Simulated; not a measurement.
# C on a Ir(110) slab cut from the Fm-3m phase: an adsorbate moved over the surface

How does the energy of C on a Ir(110) slab cut from the Fm-3m phase (4 atoms of substrate and one adsorbate in a 1 × 1 cell) change over two coordinates at once? A grid of runs gives the map.

Method: DFT PBE, scalar-relativistic, plane waves, PAW.

4 further runs of the same task are left out: 4 set aside as unsound or not needed.

### 1 Starting point

The structure is cubic, space group Fm-3m (No. 225). The conventional cell has a = 3.870 Å, b = 3.870 Å, c = 3.870 Å, α = 90.00°, β = 90.00°, γ = 90.00°. Ir (site symmetry m-3m) has 12 Ir at 2.74 Å as nearest neighbours.

Structure file:

```
Ir
1.0
     0.00000    1.93518    1.93518
     1.93518    0.00000    1.93518
     1.93518    1.93518    0.00000
Ir
1
Direct
  0.00000 0.00000 0.00000
```

This cell was relaxed beforehand with the same method: volume 14.49 Å³/atom, gap on the mesh none (metal).

### 2 Clean slab, lower half held

File input.yaml:

```yaml
crystal:
  lattice:
    - [2.7367600872, 0.0, 0.0]
    - [0.0, 3.8703632323, 0.0]
    - [0.0, 0.0, 18.1051401308]
  atoms:
    - { symbol: Ir, position: [0.5, 0.5, 0.3866305342] }
    - { symbol: Ir, position: [0.0, 0.0, 0.4622101781] }
    - { symbol: Ir, position: [0.5, 0.5, 0.5377898219] }
    - { symbol: Ir, position: [0.0, 0.0, 0.6133694658] }
basis:
  ecutwfc: 420
kpoints:
  mp_grid: { grid: [10, 8, 1] }
hamiltonian:
  xc: pbe
  pseudopotentials: { kind: paw, paw: { folder: soft_1 } }
scf:
  occupations: { method: gaussian, width: 0.1 }
output:
  forces: true
  eigenvalues: true
relax:
  adjacent_minimum: "off"
  f_tol: 0.03
  max_steps: 50
  constraints: [{ sites: [0, 1] }]
efield:
  axis: 3
  dipole_correction: true
  ramp_width: 0.04
```

Started as:

```
$ dft run input.yaml --threads 2 --pin off --max-ram 6144MiB --backend cpu --events-out ev --progress --plain --runs-dir out
```

Log, shortened:

```text
Warning: RAYON_NUM_THREADS=2 ignored (pool sized by the plan → 2); use --threads N
[...]
Pseudopotentials: kind: paw
Pseudopotential: Ir, paw, valence charge 17, recommended cutoff 420 eV (normal), <dir>
Functional definition: PBE
[...]
Crystal: 4 atoms, lattice volume = 191.774 Å³
Basis set: ecut = 420 eV, 3769 PW (Γ), exchange–correlation on 40×54×250 points (8 copies of the dense FFT grid, shifted against one another)
Bands: 41, of which v1, the nominal top of the filled ones, is band 34 counted from 1 (33 counted from 0)
Symmetry: 4 space group operations
k-points: 30 of 80
[...]
SCF iter   1: F=—  HF=-47743.820099 eV  |F-HF|=—  |Δ(HF+E_count)|=         —  Δρ=2.72e-2  dr2=2.90e0  ethr=3.10e-3  p=-0.000 e·Å  D=-4.51e-14 V/Å  ΔV_dip=0.00 eV  dr2_dipole=1.15e-7  V_vac-E_F(+/−)=6.52/6.52 eV  ⟨swp⟩=8.2  Hψ=5626  notcnv=0
[...]
relax step   1: F+E_penalty+E_count = -47743.10005041 eV  Δ(F+E_penalty+E_count) = +0.000e0 eV  max|allowed force component| = 1.352e0 eV/Å  Δτ_max = 0.0000 Å  (8 SCF iters, dr2 threshold 2.25e-5 eV, accepted)
[...]
relax step   3: F+E_penalty+E_count = -47743.20429146 eV  Δ(F+E_penalty+E_count) = -1.896e-2 eV  max|allowed force component| = 1.750e-2 eV/Å  Δτ_max = 0.0531 Å  (6 SCF iters, dr2 threshold 3.42e-5 eV, accepted)
[...]
relax step   4: F+E_penalty+E_count = -47743.20429978 eV  Δ(F+E_penalty+E_count) = -8.323e-6 eV  max|allowed force component| = 1.641e-2 eV/Å  Δτ_max = 0.0000 Å  (4 SCF iters, accepted)
SCF converged after 4 iterations
Free energy (F): -47743.204300 eV
[...]
E sigma→0 (E₀):  -47743.185281 eV
Entropy (-TS):   -0.038038 eV (-9.509 meV/atom)
Fermi energy:    4.102264 eV
Dipole field:    D = 0.010221 V/Å  (p = 0.010833 e·Å, saw-weighted, corrected)
Work function:   Φ+ = 4.8139 eV   Φ− = 4.9989 eV
Levels:          The Fermi level and band energies are counted from a zero that moves with the ramp; work functions are not
[...]
--- Forces (eV/Å), atoms counted from 1 ---
  atom   1  Ir     0.00000000     0.00000000     1.15692668
  atom   2  Ir     0.00000000     0.00000000    -1.15910527
  atom   3  Ir     0.00000000     0.00000000    -0.01421026
  atom   4  Ir     0.00000000     0.00000000     0.01640971
[...]
--- Band table (eV; the first three rows and the last of 30) ---
[...]
--- Relaxed structure (4 steps of the walk, 4 accepted, 0 SCFs on fresh bases) ---
  F+E_penalty+E_count = -47743.20429978 eV   max|allowed force component| = 1.641e-2 eV/Å
  atoms:
    - { symbol: Ir, position: [0.5, 0.49999999999999994, 0.38663053419999993] }
    - { symbol: Ir, position: [0.0, 0.0, 0.4622101780999999] }
    - { symbol: Ir, position: [0.5, 0.49999999999999994, 0.5369753737257595] }
    - { symbol: Ir, position: [0.0, 0.0, 0.6053498231609729] }
```

It took 26 s on 2 threads of Intel Xeon 6975P-C (Granite Rapids), shared host; peak memory 0.53 GiB.

Relaxation path:

```
step  energy from step 1 (eV/cell)  largest force component (eV/Å)
   1                        0.0000                          1.3520
   2                       -0.0853                          0.7402
   3                       -0.1042                          0.0175
   4                       -0.1042                          0.0164
```

Step 1 is the start.

A dipole layer in the vacuum cancels the field that periodic copies would set up if the slab's two faces differ.

Atoms 1, 2 (counted from 1; the input counts from 0) are held at their places.

This gives work function 4.81 eV (top face), 5.00 eV (bottom face); dipole along +c 0.011 e·Å per cell.

### 3 The clean substrate in the cell of the map

File input.yaml:

```yaml
crystal:
  lattice:
    - [2.7367600872, 0.0, 0.0]
    - [0.0, 3.8703632323, 0.0]
    - [0.0, 0.0, 19.4599433759]
  atoms:
    - { symbol: Ir, position: [0.5, 0.5, 0.2055504439] }
    - { symbol: Ir, position: [0.0, 0.0, 0.2758682253] }
    - { symbol: Ir, position: [0.5, 0.5, 0.3454282604] }
    - { symbol: Ir, position: [0.0, 0.0, 0.4090424737] }
basis:
  ecutwfc: 420
kpoints:
  mp_grid: { grid: [10, 7, 1] }
hamiltonian:
  xc: pbe
  pseudopotentials: { kind: paw, paw: { folder: soft_1 } }
scf:
  occupations: { method: gaussian, width: 0.1 }
output:
  forces: true
  eigenvalues: true
efield:
  axis: 3
  dipole_correction: true
  ramp_width: 0.04
```

Started as:

```
$ dft run input.yaml --threads 2 --pin off --max-ram 6144MiB --backend cpu --events-out ev --progress --plain --runs-dir out
```

Log, shortened:

```text
[...]
SCF converged after 10 iterations
Free energy (F): -47743.206782 eV
[...]
E sigma→0 (E₀):  -47743.188868 eV
Entropy (-TS):   -0.035828 eV (-8.957 meV/atom)
Fermi energy:    3.465338 eV
Dipole field:    D = 0.009442 V/Å  (p = 0.010755 e·Å, saw-weighted, corrected)
Work function:   Φ+ = 4.8216 eV   Φ− = 5.0053 eV
Levels:          The Fermi level and band energies are counted from a zero that moves with the ramp; work functions are not
[...]
--- Forces (eV/Å), atoms counted from 1 ---
  atom   1  Ir     0.00000000     0.00000000     1.16715565
  atom   2  Ir     0.00000000     0.00000000    -1.13612265
  atom   3  Ir     0.00000000     0.00000000    -0.02958055
  atom   4  Ir     0.00000000     0.00000000    -0.00140570
[...]
--- Band table (eV; the first three rows and the last of 24) ---
[...]
```

Run time: 6.6 s. Hardware: 2 threads of Intel Xeon 6975P-C (Granite Rapids), shared host; peak memory 0.49 GiB.

This gives work function 4.82 eV (top face), 5.01 eV (bottom face); dipole along +c 0.011 e·Å per cell.

### 4 Setting up the map

Atoms count from 1 in the order of the input.

C is moved over the surface cell; relaxed at each place: the height of the adsorbate's atoms; substrate rigid; the origin of the map has the adsorbate above Ir4.

The axes are (1) position of C5 along the first surface vector, from above Ir4: 6 values from 0.000 to 0.833, periodic; (2) position of C5 along the second surface vector, from above Ir4: 8 values from 0.000 to 0.875, periodic.

Relaxed at each point: the height of the adsorbate's atoms; substrate rigid. Points are written as (first, second).

The two vectors of the plane (Å): (2.737, 0.000, 0.000); (0.000, 3.870, 0.000).

Of the runs on the grid, 8 are shown in the steps below; the others differ only in the two coordinates.

### 5 Grid point (0/6, 2/8) of the map's two axes

Edit input.yaml of step 3 so:

```diff
@@ -10,2 +10,3 @@
     - { symbol: Ir, position: [0.0, 0.0, 0.4090424737] }
+    - { symbol: C, position: [0.0, 0.25, 0.48625339] }
 basis:
@@ -22,2 +23,7 @@
   eigenvalues: true
+relax:
+  adjacent_minimum: "off"
+  f_tol: 0.025
+  max_steps: 16
+  constraints: [{ sites: [0, 1, 2, 3] }, { sites: [4], fix: xy }]
 efield:
```

Started as:

```
$ dft run input.yaml --threads 2 --pin off --max-ram 6144MiB --backend cpu --events-out ev --progress --plain --runs-dir out
```

Log, shortened:

```text
Warning: RAYON_NUM_THREADS=2 ignored (pool sized by the plan → 2); use --threads N
[...]
Pseudopotentials: kind: paw
Pseudopotential: Ir, paw, valence charge 17, recommended cutoff 420 eV (normal), <dir>
Pseudopotential: C, paw, valence charge 4, recommended cutoff 420 eV (normal), <dir>
Functional definition: PBE
[...]
Crystal: 5 atoms, lattice volume = 206.125 Å³
Basis set: ecut = 420 eV, 4053 PW (Γ), exchange–correlation on 40×54×270 points (8 copies of the dense FFT grid, shifted against one another)
Bands: 44, of which v1, the nominal top of the filled ones, is band 36 counted from 1 (35 counted from 0)
Symmetry: 2 space group operations
Space group: Pm (ITA 6), of the structure as read, at distance tolerance 5.9e-5 Å
k-points: 24 of 70 (time reversal used)
[...]
Work function:   Φ+ = 6.5783 eV   Φ− = 4.9851 eV
Levels:          The Fermi level and band energies are counted from a zero that moves with the ramp; work functions are not
[...]
--- Forces (eV/Å), atoms counted from 1 ---
  atom   1  Ir     0.00000000     0.03037594     1.39060528
  atom   2  Ir     0.00000000    -0.34308827    -2.56290150
  atom   3  Ir     0.00000000    -0.12105920    -1.51531410
  atom   4  Ir     0.00000000     0.99300063     2.67553580
  atom   5  C      0.00000000    -0.55921244     0.01212007
[...]
--- Band table (eV; the first three rows and the last of 24) ---
[...]
--- Relaxed structure (4 steps of the walk, 4 accepted, 0 SCFs on fresh bases) ---
  F+E_penalty+E_count = -47991.65356369 eV   max|allowed force component| = 1.212e-2 eV/Å
  atoms:
    - { symbol: Ir, position: [0.5, 0.49999999999999994, 0.20555044389999996] }
    - { symbol: Ir, position: [0.0, 0.0, 0.2758682253] }
    - { symbol: Ir, position: [0.5, 0.49999999999999994, 0.34542826039999996] }
    - { symbol: Ir, position: [0.0, 0.0, 0.40904247369999996] }
    - { symbol: C, position: [0.0, 0.24999999999999997, 0.4842473128369036] }
```

Wall time 20 s (2 threads of Intel Xeon 6975P-C (Granite Rapids), shared host); peak memory 0.55 GiB.

The steps of the relaxation:

```
step  E - E(step 1) (eV/cell)  largest force component (eV/Å)
   1                   0.0000                          0.8633
   2                  -0.0154                          0.2816
   3                  -0.0171                          0.0121
   4                  -0.0171                          0.0121
```

Step 1 is the start.

From the log: work function 6.58 eV (top face), 4.99 eV (bottom face); dipole along +c -0.093 e·Å per cell.

### 6 Point (0/6, 4/8) of the map's two axes

Edit input.yaml of step 5 so:

```diff
@@ -10,3 +10,3 @@
     - { symbol: Ir, position: [0.0, 0.0, 0.4090424737] }
-    - { symbol: C, position: [0.0, 0.25, 0.48625339] }
+    - { symbol: C, position: [0.0, 0.5, 0.4349152063] }
 basis:
```

Started as:

```
$ dft run input.yaml --threads 2 --pin off --max-ram 6144MiB --backend cpu --events-out ev --progress --plain --runs-dir out
```

Log, shortened:

```text
[...]
relax step   4: F+E_penalty+E_count = -47993.28188978 eV  Δ(F+E_penalty+E_count) = -4.524e-6 eV  max|allowed force component| = 1.360e-2 eV/Å  Δτ_max = 0.0000 Å  (4 SCF iters, accepted)
SCF converged after 4 iterations
Free energy (F): -47993.281890 eV
[...]
E sigma→0 (E₀):  -47993.262632 eV
Entropy (-TS):   -0.038516 eV (-7.703 meV/atom)
Fermi energy:    3.611436 eV
Dipole field:    D = -0.017219 V/Å  (p = -0.019615 e·Å, saw-weighted, corrected)
Work function:   Φ+ = 5.6673 eV   Φ− = 5.3322 eV
Levels:          The Fermi level and band energies are counted from a zero that moves with the ramp; work functions are not
[...]
--- Forces (eV/Å), atoms counted from 1 ---
  atom   1  Ir     0.00000000     0.00000000     1.21126607
  atom   2  Ir     0.00000000     0.00000000    -2.92978452
  atom   3  Ir     0.00000000     0.00000000    -0.46492909
  atom   4  Ir     0.00000000     0.00000000     2.16989596
  atom   5  C      0.00000000     0.00000000     0.01359619
[...]
--- Band table (eV; the first three rows and the last of 24) ---
[...]
--- Relaxed structure (4 steps of the walk, 4 accepted, 0 SCFs on fresh bases) ---
  F+E_penalty+E_count = -47993.28188978 eV   max|allowed force component| = 1.360e-2 eV/Å
  atoms:
    - { symbol: Ir, position: [0.5, 0.49999999999999994, 0.20555044389999996] }
    - { symbol: Ir, position: [0.0, 0.0, 0.2758682253] }
    - { symbol: Ir, position: [0.5, 0.49999999999999994, 0.34542826039999996] }
    - { symbol: Ir, position: [0.0, 0.0, 0.40904247369999996] }
    - { symbol: C, position: [0.0, 0.49999999999999994, 0.4290728508504934] }
```

Run time: 20 s. Hardware: 2 threads of Intel Xeon 6975P-C (Granite Rapids), shared host; peak memory 0.53 GiB.

Over 4 steps the energy fell by 0.056 eV, and no atom moved more than 0.11 Å.

Read from this run: work function 5.67 eV (top face), 5.33 eV (bottom face); dipole along +c -0.020 e·Å per cell.

### 7 Grid point (0/6, 1/8) of the map's two axes

Edit input.yaml of step 6 so:

```diff
@@ -10,3 +10,3 @@
     - { symbol: Ir, position: [0.0, 0.0, 0.4090424737] }
-    - { symbol: C, position: [0.0, 0.5, 0.4349152063] }
+    - { symbol: C, position: [0.0, 0.125, 0.4944754078] }
 basis:
```

Started as:

```
$ dft run input.yaml --threads 2 --pin off --max-ram 6144MiB --backend cpu --events-out ev --progress --plain --runs-dir out
```

Log, shortened:

```text
Warning: RAYON_NUM_THREADS=2 ignored (pool sized by the plan → 2); use --threads N
[...]
Pseudopotentials: kind: paw
Pseudopotential: Ir, paw, valence charge 17, recommended cutoff 420 eV (normal), <dir>
Pseudopotential: C, paw, valence charge 4, recommended cutoff 420 eV (normal), <dir>
Functional definition: PBE
[...]
Crystal: 5 atoms, lattice volume = 206.125 Å³
Basis set: ecut = 420 eV, 4053 PW (Γ), exchange–correlation on 40×54×270 points (8 copies of the dense FFT grid, shifted against one another)
Bands: 44, of which v1, the nominal top of the filled ones, is band 36 counted from 1 (35 counted from 0)
Symmetry: 2 space group operations
Space group: Pm (ITA 6), of the structure as read, at distance tolerance 5.9e-5 Å
k-points: 24 of 70 (time reversal used)
[...]
Work function:   Φ+ = 6.7595 eV   Φ− = 4.8414 eV
Levels:          The Fermi level and band energies are counted from a zero that moves with the ramp; work functions are not
[...]
--- Forces (eV/Å), atoms counted from 1 ---
  atom   1  Ir     0.00000000     0.01262519     1.27361699
  atom   2  Ir     0.00000000    -0.18061805    -2.79054082
  atom   3  Ir     0.00000000    -0.10463078    -1.10971479
  atom   4  Ir     0.00000000     0.77812676     2.63859347
  atom   5  C      0.00000000    -0.50550000    -0.01196455
[...]
--- Band table (eV; the first three rows and the last of 24) ---
[...]
--- Relaxed structure (2 steps of the walk, 2 accepted, 0 SCFs on fresh bases) ---
  F+E_penalty+E_count = -47991.95590980 eV   max|allowed force component| = 1.196e-2 eV/Å
  atoms:
    - { symbol: Ir, position: [0.5, 0.49999999999999994, 0.20555044389999996] }
    - { symbol: Ir, position: [0.0, 0.0, 0.2758682253] }
    - { symbol: Ir, position: [0.5, 0.49999999999999994, 0.34542826039999996] }
    - { symbol: Ir, position: [0.0, 0.0, 0.40904247369999996] }
    - { symbol: C, position: [0.0, 0.12499999999999999, 0.49443792096762884] }
```

It took 13 s on 2 threads of Intel Xeon 6975P-C (Granite Rapids), shared host; peak memory 0.55 GiB.

Step by step:

| step | E - E(step 1) (eV/cell) | largest force component (eV/Å) |
| --- | --- | --- |
| 1 | 0.0000 | 0.0374 |
| 2 | 0.0000 | 0.0120 |

Step 1 is the start.

Read from this run: work function 6.76 eV (top face), 4.84 eV (bottom face); dipole along +c -0.112 e·Å per cell.

### 8 Grid point (0/6, 3/8) of the map's two axes

Edit input.yaml of step 7 so:

```diff
@@ -10,3 +10,3 @@
     - { symbol: Ir, position: [0.0, 0.0, 0.4090424737] }
-    - { symbol: C, position: [0.0, 0.125, 0.4944754078] }
+    - { symbol: C, position: [0.0, 0.375, 0.4667755251] }
 basis:
```

Started as:

```
$ dft run input.yaml --threads 2 --pin off --max-ram 6144MiB --backend cpu --events-out ev --progress --plain --runs-dir out
```

Log, shortened:

```text
[...]
relax step   4: F+E_penalty+E_count = -47991.86246681 eV  Δ(F+E_penalty+E_count) = -1.203e-4 eV  max|allowed force component| = 2.112e-4 eV/Å  Δτ_max = 0.0047 Å  (5 SCF iters, accepted)
SCF converged after 5 iterations
Free energy (F): -47991.862467 eV
[...]
E sigma→0 (E₀):  -47991.849007 eV
Entropy (-TS):   -0.026920 eV (-5.384 meV/atom)
Fermi energy:    3.518215 eV
Dipole field:    D = -0.027579 V/Å  (p = -0.031416 e·Å, saw-weighted, corrected)
Work function:   Φ+ = 5.8845 eV   Φ− = 5.3478 eV
Levels:          The Fermi level and band energies are counted from a zero that moves with the ramp; work functions are not
[...]
--- Forces (eV/Å), atoms counted from 1 ---
  atom   1  Ir     0.00000000     0.09872383     1.32718099
  atom   2  Ir     0.00000000    -0.61135556    -2.16031977
  atom   3  Ir     0.00000000    -0.05201778    -1.36890397
  atom   4  Ir     0.00000000    -1.78996721     2.20181162
  atom   5  C      0.00000000     2.35456771     0.00021119
[...]
--- Band table (eV; the first three rows and the last of 24) ---
[...]
--- Relaxed structure (4 steps of the walk, 4 accepted, 0 SCFs on fresh bases) ---
  F+E_penalty+E_count = -47991.86246681 eV   max|allowed force component| = 2.112e-4 eV/Å
  atoms:
    - { symbol: Ir, position: [0.5, 0.49999999999999994, 0.20555044389999996] }
    - { symbol: Ir, position: [0.0, 0.0, 0.2758682253] }
    - { symbol: Ir, position: [0.5, 0.49999999999999994, 0.34542826039999996] }
    - { symbol: Ir, position: [0.0, 0.0, 0.40904247369999996] }
    - { symbol: C, position: [0.0, 0.37499999999999994, 0.4601328926658929] }
```

Wall time 20 s (2 threads of Intel Xeon 6975P-C (Granite Rapids), shared host); peak memory 0.55 GiB.

Over 4 steps the energy fell by 0.085 eV, and no atom moved more than 0.13 Å.

Read from this run: work function 5.88 eV (top face), 5.35 eV (bottom face); dipole along +c -0.031 e·Å per cell.

### 9 Grid point (3/6, 0/8) of the map's two axes

Edit input.yaml of step 8 so:

```diff
@@ -10,3 +10,3 @@
     - { symbol: Ir, position: [0.0, 0.0, 0.4090424737] }
-    - { symbol: C, position: [0.0, 0.375, 0.4667755251] }
+    - { symbol: C, position: [0.5, 0.0, 0.4718920617] }
 basis:
```

Started as:

```
$ dft run input.yaml --threads 2 --pin off --max-ram 6144MiB --backend cpu --events-out ev --progress --plain --runs-dir out
```

Log, shortened:

```text
[...]
relax step   4: F+E_penalty+E_count = -47992.59688262 eV  Δ(F+E_penalty+E_count) = -5.270e-6 eV  max|allowed force component| = 1.136e-2 eV/Å  Δτ_max = 0.0000 Å  (5 SCF iters, accepted)
SCF converged after 5 iterations
Free energy (F): -47992.596883 eV
[...]
E sigma→0 (E₀):  -47992.573976 eV
Entropy (-TS):   -0.045814 eV (-9.163 meV/atom)
Fermi energy:    3.524527 eV
Dipole field:    D = -0.036850 V/Å  (p = -0.041977 e·Å, saw-weighted, corrected)
Work function:   Φ+ = 5.9746 eV   Φ− = 5.2575 eV
Levels:          The Fermi level and band energies are counted from a zero that moves with the ramp; work functions are not
[...]
--- Forces (eV/Å), atoms counted from 1 ---
  atom   1  Ir     0.00000000     0.00000000     1.12583304
  atom   2  Ir     0.00000000     0.00000000    -1.91255705
  atom   3  Ir     0.00000000     0.00000000    -1.04596833
  atom   4  Ir     0.00000000     0.00000000     1.82128278
  atom   5  C      0.00000000     0.00000000     0.01136128
[...]
--- Band table (eV; the first three rows and the last of 24) ---
[...]
--- Relaxed structure (4 steps of the walk, 4 accepted, 0 SCFs on fresh bases) ---
  F+E_penalty+E_count = -47992.59688262 eV   max|allowed force component| = 1.136e-2 eV/Å
  atoms:
    - { symbol: Ir, position: [0.5, 0.49999999999999994, 0.20555044389999996] }
    - { symbol: Ir, position: [0.0, 0.0, 0.2758682253] }
    - { symbol: Ir, position: [0.5, 0.49999999999999994, 0.34542826039999996] }
    - { symbol: Ir, position: [0.0, 0.0, 0.40904247369999996] }
    - { symbol: C, position: [0.5, 0.0, 0.47488199666755293] }
```

It took 19 s on 2 threads of Intel Xeon 6975P-C (Granite Rapids), shared host; peak memory 0.55 GiB.

The relaxation lowered the energy by 0.034 eV over 4 steps; the largest move was 0.06 Å.

From the log: work function 5.97 eV (top face), 5.26 eV (bottom face); dipole along +c -0.042 e·Å per cell.

[end of part 1 of 2]
